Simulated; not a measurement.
# C₄H₄F₆O: one molecule under many settings, part 2 of 2

Gaussian basis; the settings change from run to run. Earlier steps stand in the parts before.

## Step 7: B3LYP5/cc-pVDZ

Set apart from the defaults: a grid of angular degree 23.

in.yaml reads:

```yaml
crystal:
  periodic: [false, false, false]
  atoms:
    - {symbol: F, position_ang: [-2.184910, 1.793408, 0.285536]}
    - {symbol: C, position_ang: [-2.248442, 0.658986, -0.470158]}
    - {symbol: C, position_ang: [-1.231867, -0.351645, 0.020313]}
    - {symbol: F, position_ang: [-1.371682, -1.468606, -0.721654]}
    - {symbol: F, position_ang: [-1.466586, -0.693370, 1.296114]}
    - {symbol: O, position_ang: [0.029476, 0.174545, -0.133579]}
    - {symbol: C, position_ang: [1.111499, -0.361174, 0.525037]}
    - {symbol: F, position_ang: [1.062177, -1.701689, 0.536321]}
    - {symbol: F, position_ang: [1.131405, 0.045842, 1.810186]}
    - {symbol: C, position_ang: [2.382164, 0.132943, -0.135732]}
    - {symbol: F, position_ang: [2.437315, -0.298873, -1.428989]}
    - {symbol: H, position_ang: [-2.030212, 0.898254, -1.513144]}
    - {symbol: H, position_ang: [-3.241646, 0.213055, -0.380645]}
    - {symbol: H, position_ang: [3.232625, -0.266427, 0.421533]}
    - {symbol: H, position_ang: [2.388674, 1.224752, -0.111158]}
basis:
  gaussian: {orbitals: cc-pVDZ, final_grid: {core_spheres: 8, valence_spheres: 7, degree: 23}}
hamiltonian: {xc: {name: B3LYP5}}
output: {forces: true}
```

Started as:

```sh
dft run in.yaml --threads 4 --pin off --events-out ev --progress --plain --max-ram 66560MiB --backend cpu
```

What it wrote (excerpt; [...] marks lines left out):

```text
Functional definition: B3LYP5
  name "B3LYP5"
  cite "Stephens, Devlin, Chabalowski & Frisch, J. Phys. Chem. 98, 11623 (1994) doi:10.1021/j100096a001"
  cite "Becke, Phys. Rev. A 38, 3098 (1988) doi:10.1103/PhysRevA.38.3098"
  cite "Lee, Yang & Parr, Phys. Rev. B 37, 785 (1988) doi:10.1103/PhysRevB.37.785"
  cite "Vosko, Wilk & Nusair, Can. J. Phys. 58, 1200 (1980) doi:10.1139/p80-159"
[...]
1591 factors; integrals over basis functions are off by at most 1.3e-3 eV
[...]
mean field -22552.63488462 eV, -828.7940452850 hartree, gradient 7.0e-5 eV, S^2 0.000000; 0 other end points of the search recorded, 0 dependent functions left out
[...]
reference -22552.63512662 eV, -828.7940541780 hartree; 45, 45 occupied and 129, 129 virtual orbitals, 1591 factors
Total energy: -22552.63512662 eV, -828.7940541780 hartree
[...]
Atom 5 at     0.029476     0.174545    -0.133579 Å, force     0.071138     0.421186    -0.322229 eV/Å
Atom 6 at     1.111499    -0.361174     0.525037 Å, force     0.272871     0.190132    -0.198253 eV/Å
Atom 7 at     1.062177    -1.701689     0.536321 Å, force    -0.036703    -0.668924    -0.008318 eV/Å
Atom 8 at     1.131405     0.045842     1.810186 Å, force    -0.007843     0.202117     0.650823 eV/Å
Atom 9 at     2.382164     0.132943    -0.135732 Å, force    -0.069608     0.011315     0.109950 eV/Å
Atom 10 at     2.437315    -0.298873    -1.428989 Å, force     0.024653    -0.176916    -0.536836 eV/Å
Atom 11 at    -2.030212     0.898254    -1.513144 Å, force     0.034896     0.031694    -0.328919 eV/Å
Atom 12 at    -3.241646     0.213055    -0.380645 Å, force    -0.288401    -0.165247    -0.012298 eV/Å
Atom 13 at     3.232625    -0.266427     0.421533 Å, force     0.245552    -0.088198     0.206216 eV/Å
Atom 14 at     2.388674     1.224752    -0.111158 Å, force     0.025626     0.326752     0.054681 eV/Å
Dipole moment:     0.031797     0.188360    -0.144105 e Å
```

Run time: 2.4 s. Hardware: 4 threads of AMD EPYC 7R13, shared host; peak memory 0.57 GiB.

Largest force 0.682 eV/Å, dipole 1.15 D.

## Step 8: wPBEh/def2-TZVPD

Set apart from the defaults: high accuracy.

in.yaml: that of step 7 with these lines changed.

```diff
@@ -19,4 +19,5 @@
 basis:
-  gaussian: {orbitals: cc-pVDZ, final_grid: {core_spheres: 8, valence_spheres: 7, degree: 23}}
-hamiltonian: {xc: {name: B3LYP5}}
+  gaussian: {orbitals: def2-TZVPD}
+hamiltonian: {xc: {name: wPBEh}}
+accuracy: high
 output: {forces: true}
```

Started as:

```sh
dft run in.yaml --threads 4 --pin off --events-out ev --progress --plain --max-ram 66560MiB --backend cuda --devices 0, --max-vram 37GiB
```

What it wrote (excerpt; [...] marks lines left out):

```text
Functional definition: wPBEh
  name "wPBEh"
  cite "Heyd, Scuseria & Ernzerhof, J. Chem. Phys. 118, 8207 (2003) doi:10.1063/1.1564060"
  cite "Krukau, Vydrov, Izmaylov & Scuseria, J. Chem. Phys. 125, 224106 (2006) doi:10.1063/1.2404663"
  cite "Heyd & Scuseria, J. Chem. Phys. 120, 7274 (2004) doi:10.1063/1.1668634"
  cite "Ernzerhof & Perdew, J. Chem. Phys. 109, 3313 (1998) doi:10.1063/1.476928"
  cite "Perdew, Burke & Ernzerhof, Phys. Rev. Lett. 77, 3865 (1996) doi:10.1103/PhysRevLett.77.3865"
  parent pbe
[...]
7621 factors; integrals over basis functions are off by at most 3.2e-8 eV
198 factors; integrals over basis functions are off by at most 9.3e-10 eV
[...]
mean field -22550.87402938 eV, -828.7293350482 hartree, gradient 4.5e-8 eV, S^2 0.000000; 0 other end points of the search recorded, 0 dependent functions left out
[...]
Atom 5 at     0.029476     0.174545    -0.133579 Å, force     0.000548     0.003172    -0.002387 eV/Å
Atom 6 at     1.111499    -0.361174     0.525037 Å, force     0.035131     0.043505    -0.052495 eV/Å
Atom 7 at     1.062177    -1.701689     0.536321 Å, force     0.000387    -0.077627     0.003992 eV/Å
Atom 8 at     1.131405     0.045842     1.810186 Å, force     0.009467     0.021698     0.072826 eV/Å
Atom 9 at     2.382164     0.132943    -0.135732 Å, force     0.005937     0.032193     0.078640 eV/Å
Atom 10 at     2.437315    -0.298873    -1.428989 Å, force     0.019145    -0.020112    -0.075551 eV/Å
Atom 11 at    -2.030212     0.898254    -1.513144 Å, force    -0.010796     0.002985     0.008961 eV/Å
Atom 12 at    -3.241646     0.213055    -0.380645 Å, force     0.007316     0.009848    -0.001994 eV/Å
Atom 13 at     3.232625    -0.266427     0.421533 Å, force    -0.004723     0.005795    -0.009979 eV/Å
Atom 14 at     2.388674     1.224752    -0.111158 Å, force     0.009609    -0.010037    -0.003558 eV/Å
Dipole moment:     0.036756     0.217733    -0.166577 e Å
```

It took 15 s on 1 × H100 (card shared with other runs) with 4 threads of AMD EPYC 7R13, shared host; peak host memory 2 GiB.

Largest force 0.085 eV/Å, dipole 1.33 D.

## Step 9: wPBEh/cc-pVTZ-DK

Set apart from the defaults: atoms shaken by 0.15 Å.

in.yaml reads:

```yaml
crystal:
  periodic: [false, false, false]
  atoms:
    - {symbol: F, position_ang: [-2.168306, 1.965098, 0.142968]}
    - {symbol: C, position_ang: [-1.953762, 0.770848, -0.415898]}
    - {symbol: C, position_ang: [-1.523093, -0.402343, 0.053660]}
    - {symbol: F, position_ang: [-1.439496, -1.590245, -0.819387]}
    - {symbol: F, position_ang: [-1.459041, -0.597139, 1.525147]}
    - {symbol: O, position_ang: [0.131383, 0.186341, 0.071625]}
    - {symbol: C, position_ang: [0.935055, -0.556123, 0.489531]}
    - {symbol: F, position_ang: [0.882780, -1.716323, 0.604396]}
    - {symbol: F, position_ang: [1.098585, 0.042730, 1.931359]}
    - {symbol: C, position_ang: [2.476974, 0.430590, -0.097962]}
    - {symbol: F, position_ang: [2.409268, -0.530353, -1.435122]}
    - {symbol: H, position_ang: [-2.064297, 0.936256, -1.654333]}
    - {symbol: H, position_ang: [-3.308192, 0.442284, -0.383432]}
    - {symbol: H, position_ang: [3.069494, -0.340943, 0.318870]}
    - {symbol: H, position_ang: [2.566281, 1.298984, 0.002234]}
basis:
  gaussian: {orbitals: cc-pVTZ-DK}
hamiltonian: {xc: {name: wPBEh}}
```

Same command.

What it wrote (excerpt; [...] marks lines left out):

```text
Functional definition: wPBEh
  name "wPBEh"
  cite "Heyd, Scuseria & Ernzerhof, J. Chem. Phys. 118, 8207 (2003) doi:10.1063/1.1564060"
  cite "Krukau, Vydrov, Izmaylov & Scuseria, J. Chem. Phys. 125, 224106 (2006) doi:10.1063/1.2404663"
  cite "Heyd & Scuseria, J. Chem. Phys. 120, 7274 (2004) doi:10.1063/1.1668634"
  cite "Ernzerhof & Perdew, J. Chem. Phys. 109, 3313 (1998) doi:10.1063/1.476928"
  cite "Perdew, Burke & Ernzerhof, Phys. Rev. Lett. 77, 3865 (1996) doi:10.1103/PhysRevLett.77.3865"
  parent pbe
[...]
1979 factors; their error is unknown
137 factors; integrals over basis functions are off by at most 2.2e-7 eV
[...]
mean field -22554.72789087 eV, -828.8709618459 hartree, gradient 5.2e-5 eV, S^2 0.000000; 0 other end points of the search recorded, 0 dependent functions left out
reference -22554.72792584 eV, -828.8709631309 hartree; 45, 45 occupied and 341, 341 virtual orbitals, 1979 factors
Total energy: -22554.72792584 eV, -828.8709631309 hartree
Relativity: scalar
```

Run time: 6.5 s. Hardware: 1 × H100 (card shared with other runs) with 4 threads of AMD EPYC 7R13, shared host; peak host memory 1 GiB.

## Step 10: SPW92/cc-pVDZ

in.yaml reads:

```yaml
crystal:
  periodic: [false, false, false]
  atoms:
    - {symbol: F, position_ang: [-2.184910, 1.793408, 0.285536]}
    - {symbol: C, position_ang: [-2.248442, 0.658986, -0.470158]}
    - {symbol: C, position_ang: [-1.231867, -0.351645, 0.020313]}
    - {symbol: F, position_ang: [-1.371682, -1.468606, -0.721654]}
    - {symbol: F, position_ang: [-1.466586, -0.693370, 1.296114]}
    - {symbol: O, position_ang: [0.029476, 0.174545, -0.133579]}
    - {symbol: C, position_ang: [1.111499, -0.361174, 0.525037]}
    - {symbol: F, position_ang: [1.062177, -1.701689, 0.536321]}
    - {symbol: F, position_ang: [1.131405, 0.045842, 1.810186]}
    - {symbol: C, position_ang: [2.382164, 0.132943, -0.135732]}
    - {symbol: F, position_ang: [2.437315, -0.298873, -1.428989]}
    - {symbol: H, position_ang: [-2.030212, 0.898254, -1.513144]}
    - {symbol: H, position_ang: [-3.241646, 0.213055, -0.380645]}
    - {symbol: H, position_ang: [3.232625, -0.266427, 0.421533]}
    - {symbol: H, position_ang: [2.388674, 1.224752, -0.111158]}
basis:
  gaussian: {orbitals: cc-pVDZ}
hamiltonian: {xc: {name: SPW92}}
```

Started as:

```sh
dft run in.yaml --threads 4 --pin off --events-out ev --progress --plain --max-ram 66560MiB --backend cpu
```

What it wrote:

```text
Functional definition: SPW92
  name "SPW92"
  cite "Dirac, Proc. Camb. Phil. Soc. 26, 376 (1930) doi:10.1017/S0305004100016108"
  cite "Slater, Phys. Rev. 81, 385 (1951) doi:10.1103/PhysRev.81.385"
  cite "Perdew & Wang, Phys. Rev. B 45, 13244 (1992) doi:10.1103/PhysRevB.45.13244"
  exchange = slater_x
  correlation = pw_c
1903 factors; their error is unknown
mean field evaluation 1: about -22399.1426 eV, gradient 6.1e1 eV
mean field evaluation 2: about -22393.0285 eV, gradient 8.4e1 eV
mean field evaluation 4: about -22405.9181 eV, gradient 4.7e0 eV
mean field evaluation 8: about -22405.9518 eV, gradient 1.4e-1 eV
mean field evaluation 16: about -22405.8483 eV, gradient 6.0e-5 eV
mean field -22405.84825389 eV, -823.3997361011 hartree, gradient 6.2e-5 eV, S^2 0.000000; 0 other end points of the search recorded, 0 dependent functions left out
reference -22405.84827958 eV, -823.3997370449 hartree; 45, 45 occupied and 129, 129 virtual orbitals, 1903 factors
Total energy: -22405.84827958 eV, -823.3997370449 hartree
```

Wall time 1 s (4 threads of AMD EPYC 7R13, shared host); peak memory 0.29 GiB.

## Step 11: The runs in one table

| level | charge | multiplicity | geometry | functions | energy (eV) | time |
| --- | --- | --- | --- | --- | --- | --- |
| BLYP/aug-cc-pVDZ | 0 | 1 | relaxed | 289 | -22560.585 | 10 s |
| B3LYP/def2-TZVP | -1 | 2 | shaken | 365 | -22583.346 | 8.5 s |
| r2SCAN/def2-TZVPD | 0 | 1 | relaxed | 464 | -22561.477 | 17 s |
| B2GP-PLYP/aug-cc-pVDZ | 0 | 1 | relaxed | 289 | -22542.873 | 8.5 s |
| B97M-V/cc-pVTZ-DK | 0 | 3 | relaxed | 386 | -22571.644 | 75 s |
| B3LYP5/cc-pVDZ | 0 | 1 | relaxed | 174 | -22552.635 | 2.4 s |
| wPBEh/def2-TZVPD | 0 | 1 | relaxed | 464 | -22550.874 | 15 s |
| wPBEh/cc-pVTZ-DK | 0 | 1 | shaken | 386 | -22554.728 | 6.5 s |
| SPW92/cc-pVDZ | 0 | 1 | relaxed | 174 | -22405.848 | 1 s |

## Step 12: What came out

The summary covers parts 1 to 2.

| quantity | value |
| --- | --- |
| runs | 9 |
| quickest | SPW92/cc-pVDZ, 1 s |
| slowest | B97M-V/cc-pVTZ-DK, 75 s |
| spread of total energies, same state and geometry | 155.6 eV |
| dipole, same state and geometry | 1.15 to 1.33 D |

What this shows: B97M-V/cc-pVTZ-DK took 75 times as long as SPW92/cc-pVDZ. The jobs differ in tasks and options as well as level. The totals spread over 156 eV; they can't be compared across methods or bases. At the PBE0-D4/def2-TZVP geometry and in the same state, the sound runs without point charges leave forces up to 1.76 eV/Å (BLYP/aug-cc-pVDZ). At that geometry and state the dipole changes by 16 % between the lowest and highest value.
